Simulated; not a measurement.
# CH₇NSSi₂: single points with varied inputs, part 2 of 2

Gaussian basis; the settings change from run to run. The steps go on from the part before.

## 8. r2SCAN50/cc-pVTZ

Options: D4 dispersion, high accuracy, the search for lower states set to full.

Contents of in.yaml:

```yaml
crystal:
  periodic: [false, false, false]
  atoms:
    - {symbol: S, position_ang: [-2.214736, 1.101164, 1.385549]}
    - {symbol: Si, position_ang: [-0.185749, 0.615781, 0.932897]}
    - {symbol: C, position_ang: [0.224050, -1.163607, 0.470166]}
    - {symbol: Si, position_ang: [0.841700, -0.464033, -1.164983]}
    - {symbol: N, position_ang: [0.388754, 1.118695, -0.614781]}
    - {symbol: H, position_ang: [-2.708192, 0.555208, 0.260567]}
    - {symbol: H, position_ang: [0.530597, 1.174752, 2.109202]}
    - {symbol: H, position_ang: [-0.640413, -1.823940, 0.400582]}
    - {symbol: H, position_ang: [0.982015, -1.635483, 1.096257]}
    - {symbol: H, position_ang: [2.298967, -0.637218, -1.417093]}
    - {symbol: H, position_ang: [0.116664, -0.923138, -2.382939]}
    - {symbol: H, position_ang: [0.443344, 2.026619, -1.041324]}
basis:
  gaussian: {orbitals: cc-pVTZ}
hamiltonian: {xc: {name: r2SCAN50}, dispersion: d4}
accuracy: high
scf: {lower_state_search: full}
output: {forces: true}
```

Run with:

```console
$ dft run in.yaml --threads 4 --pin off --events-out ev --progress --plain --max-ram 10444MiB
```

The log of the run:

```text
Functional definition: r2SCAN50
  name "r2SCAN50"
  cite "Bursch, Neugebauer, Ehlert & Grimme, J. Chem. Phys. 156, 134105 (2022) doi:10.1063/5.0086040"
  cite "Furness, Kaplan, Ning, Perdew & Sun, J. Phys. Chem. Lett. 11, 8208 (2020) doi:10.1021/acs.jpclett.0c02405"
  cite "Furness, Kaplan, Ning, Perdew & Sun, J. Phys. Chem. Lett. 11, 9248 (2020) doi:10.1021/acs.jpclett.0c03077"
  parent r2scan
  parameter a = 0.5
  parameter k0 = 0.174
  parameter k1 = 0.065
  parameter a1 = 4.9479
  exchange = (1 - a)*r2scan_x(k0 = k0, k1 = k1, a1 = a1) + a*exact_x
  correlation = r2scan_c
4605 factors; integrals over basis functions are off by at most 4.6e-9 eV
mean field evaluation 1: about -29224.8530 eV, gradient 5.7e1 eV
mean field evaluation 2: about -29225.0632 eV, gradient 5.7e1 eV
mean field evaluation 4: about -29231.5776 eV, gradient 6.3e0 eV
mean field evaluation 8: about -29231.6781 eV, gradient 4.4e-1 eV
mean field evaluation 16: about -29231.6786 eV, gradient 8.7e-5 eV
mean field -29231.67863318 eV, -1074.2443758259 hartree, gradient 5.7e-8 eV, S^2 0.000000; 0 other end points of the search recorded, 0 dependent functions left out
the calculation of the forces begins
reference -29231.67863378 eV, -1074.2443758482 hartree; 32, 32 occupied and 228, 228 virtual orbitals, 4605 factors
Total energy: -29231.79413077 eV, -1074.2486202840 hartree
Atom 0 at    -2.214736     1.101164     1.385549 Å, force    -0.002791    -0.148728    -0.267817 eV/Å
Atom 1 at    -0.185749     0.615781     0.932897 Å, force     0.128749     0.062917    -0.053209 eV/Å
Atom 2 at     0.224050    -1.163607     0.470166 Å, force    -0.031529    -0.133244     0.081740 eV/Å
Atom 3 at     0.841700    -0.464033    -1.164983 Å, force    -0.001365     0.095337    -0.014362 eV/Å
Atom 4 at     0.388754     1.118695    -0.614781 Å, force    -0.013656     0.095526    -0.028005 eV/Å
Atom 5 at    -2.708192     0.555208     0.260567 Å, force     0.080242     0.112508     0.223209 eV/Å
Atom 6 at     0.530597     1.174752     2.109202 Å, force    -0.076035    -0.071726    -0.146936 eV/Å
Atom 7 at    -0.640413    -1.823940     0.400582 Å, force     0.257698     0.197264     0.016570 eV/Å
Atom 8 at     0.982015    -1.635483     1.096257 Å, force    -0.227885     0.146650    -0.189897 eV/Å
Atom 9 at     2.298967    -0.637218    -1.417093 Å, force    -0.176527     0.017990     0.029392 eV/Å
Atom 10 at     0.116664    -0.923138    -2.382939 Å, force     0.087527     0.052517     0.149636 eV/Å
Atom 11 at     0.443344     2.026619    -1.041324 Å, force    -0.024428    -0.427011     0.199679 eV/Å
Dipole moment:     0.134966    -0.057789    -0.239574 e Å
```

Run time: 13 s. Hardware: 4 threads of AMD EPYC 9R45, shared host; peak memory 2.2 GiB.

Largest force 0.472 eV/Å, dipole 1.35 D.

## 9. RPBE/6-31G

This run has unrestricted orbitals, density fitting with cc-pVTZ-jkfit, relativity set to scalar.

in.yaml: that of step 8 with these lines changed.

```diff
@@ -16,6 +16,5 @@
 basis:
-  gaussian: {orbitals: cc-pVTZ}
-hamiltonian: {xc: {name: r2SCAN50}, dispersion: d4}
-accuracy: high
-scf: {lower_state_search: full}
+  gaussian: {orbitals: 6-31G, fitting: {mean_field: cc-pVTZ-jkfit}}
+magnetization: {spin_polarized: true, initial_magnetization: 0}
+hamiltonian: {xc: {name: RPBE}, pseudopotentials: {relativity: scalar}}
 output: {forces: true}
```

Same command.

The log of the run:

```text
Functional definition: RPBE
  name "RPBE"
  cite "Hammer, Hansen & Nørskov, Phys. Rev. B 59, 7413 (1999) doi:10.1103/PhysRevB.59.7413"
  cite "Perdew, Burke & Ernzerhof, Phys. Rev. Lett. 77, 3865 (1996) doi:10.1103/PhysRevLett.77.3865"
  parameter kappa = 0.804
  parameter beta = 0.06672455060314922
  exchange = rpbe_x(kappa = kappa, mu = beta*pi^2/3)
  correlation = pbe_c(beta = beta)
731 factors; integrals over basis functions are off by at most 1.4e-3 eV
mean field evaluation 1: about -29269.8941 eV, gradient 5.4e1 eV
mean field evaluation 2: about -29227.1925 eV, gradient 9.7e1 eV
mean field evaluation 4: about -29282.6363 eV, gradient 9.1e0 eV
mean field evaluation 8: about -29283.0759 eV, gradient 1.0e-1 eV
mean field -29283.07600236 eV, -1076.1331943049 hartree, gradient 3.9e-5 eV, S^2 0.000000; 0 other end points of the search recorded, 0 dependent functions left out
the calculation of the forces begins
reference -29283.07604242 eV, -1076.1331957773 hartree; 32, 32 occupied and 39, 39 virtual orbitals, 731 factors
Total energy: -29283.07604242 eV, -1076.1331957773 hartree
Relativity: scalar
Atom 0 at    -2.214736     1.101164     1.385549 Å, force    -1.311705     0.772234     1.178355 eV/Å
Atom 1 at    -0.185749     0.615781     0.932897 Å, force     0.490087     0.288264     1.984552 eV/Å
Atom 2 at     0.224050    -1.163607     0.470166 Å, force    -0.068199    -0.811709     0.363290 eV/Å
Atom 3 at     0.841700    -0.464033    -1.164983 Å, force     0.915915    -1.444682    -1.718543 eV/Å
Atom 4 at     0.388754     1.118695    -0.614781 Å, force     0.054000     1.744377    -0.841310 eV/Å
Atom 5 at    -2.708192     0.555208     0.260567 Å, force    -0.618511    -0.381702    -0.861554 eV/Å
Atom 6 at     0.530597     1.174752     2.109202 Å, force     0.232720     0.193061     0.453353 eV/Å
Atom 7 at    -0.640413    -1.823940     0.400582 Å, force    -0.248147    -0.249889    -0.025010 eV/Å
Atom 8 at     0.982015    -1.635483     1.096257 Å, force     0.219724    -0.156519     0.206956 eV/Å
Atom 9 at     2.298967    -0.637218    -1.417093 Å, force     0.544172    -0.104875    -0.102249 eV/Å
Atom 10 at     0.116664    -0.923138    -2.382939 Å, force    -0.247855    -0.211393    -0.471703 eV/Å
Atom 11 at     0.443344     2.026619    -1.041324 Å, force     0.037799     0.362833    -0.166138 eV/Å
Dipole moment:     0.222379    -0.173875    -0.311776 e Å
```

It took 0.5 s on 4 threads of AMD EPYC 9R45, shared host.

Largest force 2.425 eV/Å, dipole 2.02 D, ⟨S²⟩ 0.000.

## 10. RPA/def2-TZVPD

Options: multiplicity 3.

in.yaml: that of step 9 with these lines changed.

```diff
@@ -16,5 +16,5 @@
 basis:
-  gaussian: {orbitals: 6-31G, fitting: {mean_field: cc-pVTZ-jkfit}}
-magnetization: {spin_polarized: true, initial_magnetization: 0}
-hamiltonian: {xc: {name: RPBE}, pseudopotentials: {relativity: scalar}}
-output: {forces: true}
+  gaussian: {orbitals: def2-TZVPD}
+magnetization: {spin_polarized: true, initial_magnetization: 2}
+hamiltonian: {xc: {name: HF}}
+correlation: {method: rpa}
```

Launched as before.

The log of the run:

```text
Functional definition: HF
  name "HF"
  cite "Fock, Z. Phys. 61, 126 (1930) doi:10.1007/BF01340294"
  parent pbe
  exchange = exact_x
  correlation = 0
1801 factors; integrals over basis functions are off by at most 1.1e-3 eV
mean field evaluation 1: about -29156.0695 eV, gradient 3.3e1 eV
mean field evaluation 2: about -29156.1791 eV, gradient 3.4e1 eV
mean field evaluation 4: about -29162.2720 eV, gradient 4.9e0 eV
mean field evaluation 8: about -29162.9272 eV, gradient 1.1e0 eV
mean field evaluation 16: about -29163.6961 eV, gradient 4.9e0 eV
mean field evaluation 32: about -29164.0783 eV, gradient 4.4e-1 eV
mean field evaluation 64: about -29156.4695 eV, gradient 3.2e1 eV
mean field evaluation 96: about -29161.4223 eV, gradient 6.5e0 eV
mean field evaluation 128: about -29163.1485 eV, gradient 8.6e-1 eV
mean field evaluation 160: about -29163.0053 eV, gradient 4.7e-1 eV
mean field -29164.08290733 eV, -1071.7602787190 hartree, gradient 4.8e-6 eV, S^2 2.022121; 11 other end points of the search recorded, 0 dependent functions left out
17 core orbitals not correlated: weight in the atoms' cores, before any rotation towards them, 1.000 or more for the frozen orbitals, at most 0.000 for the correlated occupied ones
reference -29164.08290733 eV, -1071.7602787190 hartree; 16, 14 occupied and 236, 238 virtual orbitals, 1801 factors
Total energy: -29189.32870847 eV, -1072.6880447988 hartree
```

Wall time 31 s (4 threads of AMD EPYC 9R45, shared host); peak memory 1.2 GiB.

⟨S²⟩ 2.022.

## 11. The runs in one table

```csv
level,charge,multiplicity,geometry,functions,energy (eV),time
RPA/6-31++G**,0,1,relaxed,149,-29195.956,1.4 s
BLYP/def2-SVPD,0,1,"shaken, point charge",171,-29221.031,3.4 s
r2SCAN50/def2-TZVPD,0,3,relaxed,269,-29226.058,19 s
LC-wPBE/6-31G*,-1,2,relaxed,101,-29220.614,1.7 s
wB97X-V/STO-3G,0,1,scaled,44,-28892.902,7 s
B2PLYP/aug-cc-pVDZ,1,2,shaken,190,-29203.686,14 s
r2SCAN50/cc-pVTZ,0,1,relaxed,260,-29231.794,13 s
RPBE/6-31G,0,1,relaxed,71,-29283.076,0.5 s
RPA/def2-TZVPD,0,3,relaxed,269,-29189.329,31 s
```

## 12. Summary of results

The summary covers parts 1 to 2.

| quantity | value |
| --- | --- |
| runs | 9 |
| quickest | RPBE/6-31G, 0.5 s |
| slowest | RPA/def2-TZVPD, 31 s |
| spread of total energies, same state and geometry | 87.1 eV |
| dipole, same state and geometry | 1.35 to 2.02 D |

In words: RPA/def2-TZVPD took 61 times as long as RPBE/6-31G. The jobs differ in tasks and options as well as level. Total energies at one charge and spin differ by 87 eV between levels, so only differences within one level mean anything. Some of these runs are scalar-relativistic and others not, which shifts the totals of all-electron atoms past neon by several eV an atom and more; core potentials, where a basis has them, take the core out of the total altogether. At the PBE0-D4/def2-TZVP geometry and in the same state, the sound runs without point charges leave forces up to 2.42 eV/Å (RPBE/6-31G).
